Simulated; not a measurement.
# C₅H₄FN: a spread of methods and bases

Aim: run C₅H₄FN under a spread of inputs, and see what each costs and gives.

Method: the settings change from run to run; program: unnamed code, Gaussian basis.

## Step 1: The relaxed structure

The geometry comes from an earlier relaxation with PBE0-D4 in a triple-zeta def2 set; it is a stationary point, not always the lowest conformer.

SMILES `Fc1cccnc1`, 11 atoms, charge 0, spin multiplicity 1.

Atoms are counted from 1 here; the program's logs count them from 0.

Bond lengths: F1–C2 1.335 Å, C2–C3 1.378 Å, C2–C7 1.384 Å, C3–C4 1.385 Å, C3–H8 1.083 Å, C4–C5 1.387 Å, C4–H9 1.083 Å, C5–N6 1.328 Å, C5–H10 1.086 Å, N6–C7 1.326 Å, C7–H11 1.086 Å. Angles: F1–C2–C3 120.0°, F1–C2–C7 119.4°, C3–C2–C7 120.6°, C2–C3–C4 117.1°, C2–C3–H8 120.4°, C4–C3–H8 122.5°, C3–C4–C5 118.9°, C3–C4–H9 120.7°, C5–C4–H9 120.4°, C4–C5–N6 123.4°, C4–C5–H10 120.4°, N6–C5–H10 116.3°, C5–N6–C7 118.1°, C2–C7–N6 122.0°, C2–C7–H11 119.9°, N6–C7–H11 118.1°.

## Step 2: r2SCAN/6-31G*

This run has D3(BJ) dispersion.

Contents of in.yaml:

```yaml
crystal:
  periodic: [false, false, false]
  atoms:
    - {symbol: F, position_ang: [-0.548209, -2.501770, -0.214984]}
    - {symbol: C, position_ang: [-0.267153, -1.196811, -0.174567]}
    - {symbol: C, position_ang: [0.003851, -0.587959, 1.032043]}
    - {symbol: C, position_ang: [0.287648, 0.767487, 1.004741]}
    - {symbol: C, position_ang: [0.283997, 1.428553, -0.214782]}
    - {symbol: N, position_ang: [0.020913, 0.828615, -1.370152]}
    - {symbol: C, position_ang: [-0.251561, -0.468665, -1.351399]}
    - {symbol: H, position_ang: [-0.009525, -1.161908, 1.950560]}
    - {symbol: H, position_ang: [0.509050, 1.304645, 1.918982]}
    - {symbol: H, position_ang: [0.503094, 2.490806, -0.264103]}
    - {symbol: H, position_ang: [-0.466803, -0.959894, -2.295839]}
basis:
  gaussian: {orbitals: "6-31G*"}
hamiltonian: {xc: {name: r2SCAN}, dispersion: d3bj}
output: {forces: true}
```

On the command line:

```console
$ dft run in.yaml --threads 4 --pin off --events-out ev --progress --plain --max-ram 10444MiB
```

Standard output, shortened:

```text
Warning: the engine holds no damping parameters fitted to this dispersion correction and functional, so the run takes those fitted to r2scan beside the three-body term, which d3bj leaves out (hamiltonian.dispersion, under Limitations)
Functional definition: r2SCAN
  name "r2SCAN"
  cite "Furness, Kaplan, Ning, Perdew & Sun, J. Phys. Chem. Lett. 11, 8208 (2020) doi:10.1021/acs.jpclett.0c02405"
  cite "Furness, Kaplan, Ning, Perdew & Sun, J. Phys. Chem. Lett. 11, 9248 (2020) doi:10.1021/acs.jpclett.0c03077"
  parent r2scan
[...]
1291 factors; their error is unknown
[...]
mean field -9451.31451559 eV, -347.3294021167 hartree, gradient 2.4e-5 eV, S^2 0.000000; 0 other end points of the search recorded, 0 dependent functions left out
[...]
reference -9451.31452162 eV, -347.3294023386 hartree; 25, 25 occupied and 88, 88 virtual orbitals, 1291 factors
Total energy: -9451.38961123 eV, -347.3321618308 hartree
Atom 0 at    -0.548209    -2.501770    -0.214984 Å, force    -0.106003    -0.494499    -0.010635 eV/Å
Atom 1 at    -0.267153    -1.196811    -0.174567 Å, force    -0.018855    -0.068467    -0.037309 eV/Å
Atom 2 at     0.003851    -0.587959     1.032043 Å, force     0.011505    -0.141516     0.351821 eV/Å
Atom 3 at     0.287648     0.767487     1.004741 Å, force     0.074548     0.181867     0.306894 eV/Å
Atom 4 at     0.283997     1.428553    -0.214782 Å, force     0.083331     0.317821     0.135625 eV/Å
Atom 5 at     0.020913     0.828615    -1.370152 Å, force     0.000477     0.358424    -0.639738 eV/Å
Atom 6 at    -0.251561    -0.468665    -1.351399 Å, force    -0.074846    -0.229872    -0.222129 eV/Å
Atom 7 at    -0.009525    -1.161908     1.950560 Å, force    -0.004234    -0.089842     0.125260 eV/Å
Atom 8 at     0.509050     1.304645     1.918982 Å, force     0.034916     0.079206     0.154201 eV/Å
Atom 9 at     0.503094     2.490806    -0.264103 Å, force     0.031554     0.160361    -0.020692 eV/Å
Atom 10 at    -0.466803    -0.959894    -2.295839 Å, force    -0.032393    -0.073485    -0.143298 eV/Å
Dipole moment:     0.050854     0.013603     0.407436 e Å
```

Wall time 1.8 s (4 threads of AMD EPYC 7B13, shared host).

Largest force 0.733 eV/Å, dipole 1.97 D.

## Step 3: B97/cc-pVTZ

Edit in.yaml of step 2 so:

```diff
@@ -15,4 +15,4 @@
 basis:
-  gaussian: {orbitals: "6-31G*"}
-hamiltonian: {xc: {name: r2SCAN}, dispersion: d3bj}
+  gaussian: {orbitals: cc-pVTZ}
+hamiltonian: {xc: {name: B97}}
 output: {forces: true}
```

Same command.

Standard output, shortened:

```text
Functional definition: B97
  name "B97"
  cite "Becke, J. Chem. Phys. 107, 8554 (1997) doi:10.1063/1.475007"
[...]
      + integral(e_c_pw_opposite_spin*poly(b97_u_opposite, cos0, cos1, cos2))
1381 factors; their error is unknown
[...]
mean field -9456.59597327 eV, -347.5234921068 hartree, gradient 1.4e-5 eV, S^2 0.000000; 0 other end points of the search recorded, 0 dependent functions left out
[...]
reference -9456.59599558 eV, -347.5234929267 hartree; 25, 25 occupied and 241, 241 virtual orbitals, 1381 factors
Total energy: -9456.59599558 eV, -347.5234929267 hartree
Atom 0 at    -0.548209    -2.501770    -0.214984 Å, force    -0.073747    -0.344053    -0.007231 eV/Å
Atom 1 at    -0.267153    -1.196811    -0.174567 Å, force    -0.013081    -0.057688    -0.007669 eV/Å
Atom 2 at     0.003851    -0.587959     1.032043 Å, force     0.004487    -0.145135     0.298730 eV/Å
Atom 3 at     0.287648     0.767487     1.004741 Å, force     0.066634     0.161600     0.276166 eV/Å
Atom 4 at     0.283997     1.428553    -0.214782 Å, force     0.079400     0.338051     0.065866 eV/Å
Atom 5 at     0.020913     0.828615    -1.370152 Å, force     0.003780     0.222737    -0.367746 eV/Å
Atom 6 at    -0.251561    -0.468665    -1.351399 Å, force    -0.073499    -0.194708    -0.273878 eV/Å
Atom 7 at    -0.009525    -1.161908     1.950560 Å, force     0.000655    -0.003534     0.011586 eV/Å
Atom 8 at     0.509050     1.304645     1.918982 Å, force     0.004293     0.010558     0.017576 eV/Å
Atom 9 at     0.503094     2.490806    -0.264103 Å, force     0.004232     0.019330     0.000871 eV/Å
Atom 10 at    -0.466803    -0.959894    -2.295839 Å, force    -0.003153    -0.007158    -0.014271 eV/Å
Dipole moment:     0.056402     0.043801     0.400253 e Å
```

Run time: 7 s. Hardware: 4 threads of AMD EPYC 7B13, shared host; peak memory 0.84 GiB.

Largest force 0.430 eV/Å, dipole 1.95 D.

## Step 4: SPW92/pcseg-2

Options: a grid of angular degree 47.

Edit in.yaml of step 3 so:

```diff
@@ -15,4 +15,4 @@
 basis:
-  gaussian: {orbitals: cc-pVTZ}
-hamiltonian: {xc: {name: B97}}
+  gaussian: {orbitals: pcseg-2, final_grid: {core_spheres: 20, valence_spheres: 16, degree: 47}}
+hamiltonian: {xc: {name: SPW92}}
 output: {forces: true}
```

Launched as before.

Standard output, shortened:

```text
Functional definition: SPW92
  name "SPW92"
  cite "Dirac, Proc. Camb. Phil. Soc. 26, 376 (1930) doi:10.1017/S0305004100016108"
  cite "Slater, Phys. Rev. 81, 385 (1951) doi:10.1103/PhysRev.81.385"
  cite "Perdew & Wang, Phys. Rev. B 45, 13244 (1992) doi:10.1103/PhysRevB.45.13244"
[...]
1315 factors; their error is unknown
[...]
mean field -9382.88350039 eV, -344.8146086924 hartree, gradient 3.5e-5 eV, S^2 0.000000; 0 other end points of the search recorded, 0 dependent functions left out
[...]
reference -9382.88354236 eV, -344.8146102347 hartree; 25, 25 occupied and 241, 241 virtual orbitals, 1315 factors
Total energy: -9382.88354236 eV, -344.8146102347 hartree
Atom 0 at    -0.548209    -2.501770    -0.214984 Å, force     0.022219     0.102160     0.005399 eV/Å
Atom 1 at    -0.267153    -1.196811    -0.174567 Å, force    -0.012054    -0.059377     0.004072 eV/Å
Atom 2 at     0.003851    -0.587959     1.032043 Å, force     0.009434     0.214267    -0.305504 eV/Å
Atom 3 at     0.287648     0.767487     1.004741 Å, force    -0.085070    -0.214377    -0.336077 eV/Å
Atom 4 at     0.283997     1.428553    -0.214782 Å, force    -0.056718    -0.288660     0.036803 eV/Å
Atom 5 at     0.020913     0.828615    -1.370152 Å, force    -0.001047    -0.042848     0.068772 eV/Å
Atom 6 at    -0.251561    -0.468665    -1.351399 Å, force     0.061977     0.145626     0.264570 eV/Å
Atom 7 at    -0.009525    -1.161908     1.950560 Å, force    -0.006981    -0.198727     0.297761 eV/Å
Atom 8 at     0.509050     1.304645     1.918982 Å, force     0.072740     0.177806     0.298091 eV/Å
Atom 9 at     0.503094     2.490806    -0.264103 Å, force     0.075627     0.360927    -0.007008 eV/Å
Atom 10 at    -0.466803    -0.959894    -2.295839 Å, force    -0.080127    -0.196797    -0.326879 eV/Å
Dipole moment:     0.058505     0.040707     0.423677 e Å
```

It took 2.2 s on 4 threads of AMD EPYC 7B13, shared host.

Largest force 0.408 eV/Å, dipole 2.06 D.

## Step 5: wB97X-V/def2-TZVP

Options: high accuracy.

Edit in.yaml of step 4 so:

```diff
@@ -15,4 +15,4 @@
 basis:
-  gaussian: {orbitals: pcseg-2, final_grid: {core_spheres: 20, valence_spheres: 16, degree: 47}}
-hamiltonian: {xc: {name: SPW92}}
-output: {forces: true}
+  gaussian: {orbitals: def2-TZVP}
+hamiltonian: {xc: {name: wB97X-V}}
+accuracy: high
```

Same command.

Standard output, shortened:

```text
Functional definition: wB97X-V
  name "wB97X-V"
  cite "Mardirossian & Head-Gordon, Phys. Chem. Chem. Phys. 16, 9904 (2014) doi:10.1039/C3CP54374A"
  cite "Becke, J. Chem. Phys. 107, 8554 (1997) doi:10.1063/1.475007"
  cite "Vydrov & Van Voorhis, J. Chem. Phys. 133, 244103 (2010) doi:10.1063/1.3521275"
[...]
      + integral(e_c_pw_opposite_spin*poly(b97_u_opposite, cos0, cos1)) + vv10(b, c)
4379 factors; integrals over basis functions are off by at most 1.7e-8 eV
463 factors; integrals over basis functions are off by at most 2.7e-9 eV
[...]
mean field -9457.20668338 eV, -347.5459352891 hartree, gradient 5.6e-8 eV, S^2 0.000000; 0 other end points of the search recorded, 0 dependent functions left out
reference -9457.20668320 eV, -347.5459352826 hartree; 25, 25 occupied and 216, 216 virtual orbitals, 4379 factors
Total energy: -9457.20668320 eV, -347.5459352826 hartree
```

Wall time 30 s (4 threads of AMD EPYC 7B13, shared host); peak memory 2.2 GiB.

## Step 6: HSE06/x2c-TZVPPall

This run has finite nuclei, D3(BJ) dispersion.

Edit in.yaml of step 5 so:

```diff
@@ -15,4 +15,3 @@
 basis:
-  gaussian: {orbitals: def2-TZVP}
-hamiltonian: {xc: {name: wB97X-V}}
-accuracy: high
+  gaussian: {orbitals: x2c-TZVPPall, nuclear_model: gaussian}
+hamiltonian: {xc: {name: HSE06}, dispersion: d3bj}
```

The command is unchanged.

Standard output, shortened:

```text
Functional definition: HSE06
  name "HSE06"
  cite "Heyd, Scuseria & Ernzerhof, J. Chem. Phys. 118, 8207 (2003) doi:10.1063/1.1564060"
  cite "Krukau, Vydrov, Izmaylov & Scuseria, J. Chem. Phys. 125, 224106 (2006) doi:10.1063/1.2404663"
  cite "Heyd & Scuseria, J. Chem. Phys. 120, 7274 (2004) doi:10.1063/1.1668634"
  cite "Ernzerhof & Perdew, J. Chem. Phys. 109, 3313 (1998) doi:10.1063/1.476928"
  cite "Perdew, Burke & Ernzerhof, Phys. Rev. Lett. 77, 3865 (1996) doi:10.1103/PhysRevLett.77.3865"
  parent pbe
[...]
  # The whole range is PBE's own exchange, as in plane waves. The composition of these papers is wPBEh.
[...]
1447 factors; their error is unknown
111 factors; integrals over basis functions are off by at most 3.0e-7 eV
[...]
mean field -9454.43112320 eV, -347.4439353338 hartree, gradient 6.4e-5 eV, S^2 0.000000; 0 other end points of the search recorded, 0 dependent functions left out
reference -9454.43115997 eV, -347.4439366851 hartree; 25, 25 occupied and 248, 248 virtual orbitals, 1447 factors
Total energy: -9454.60447517 eV, -347.4503059013 hartree
Relativity: scalar
```

Run time: 3 s. Hardware: 4 threads of AMD EPYC 7B13, shared host.

(Part 1 of 2 ends here.)
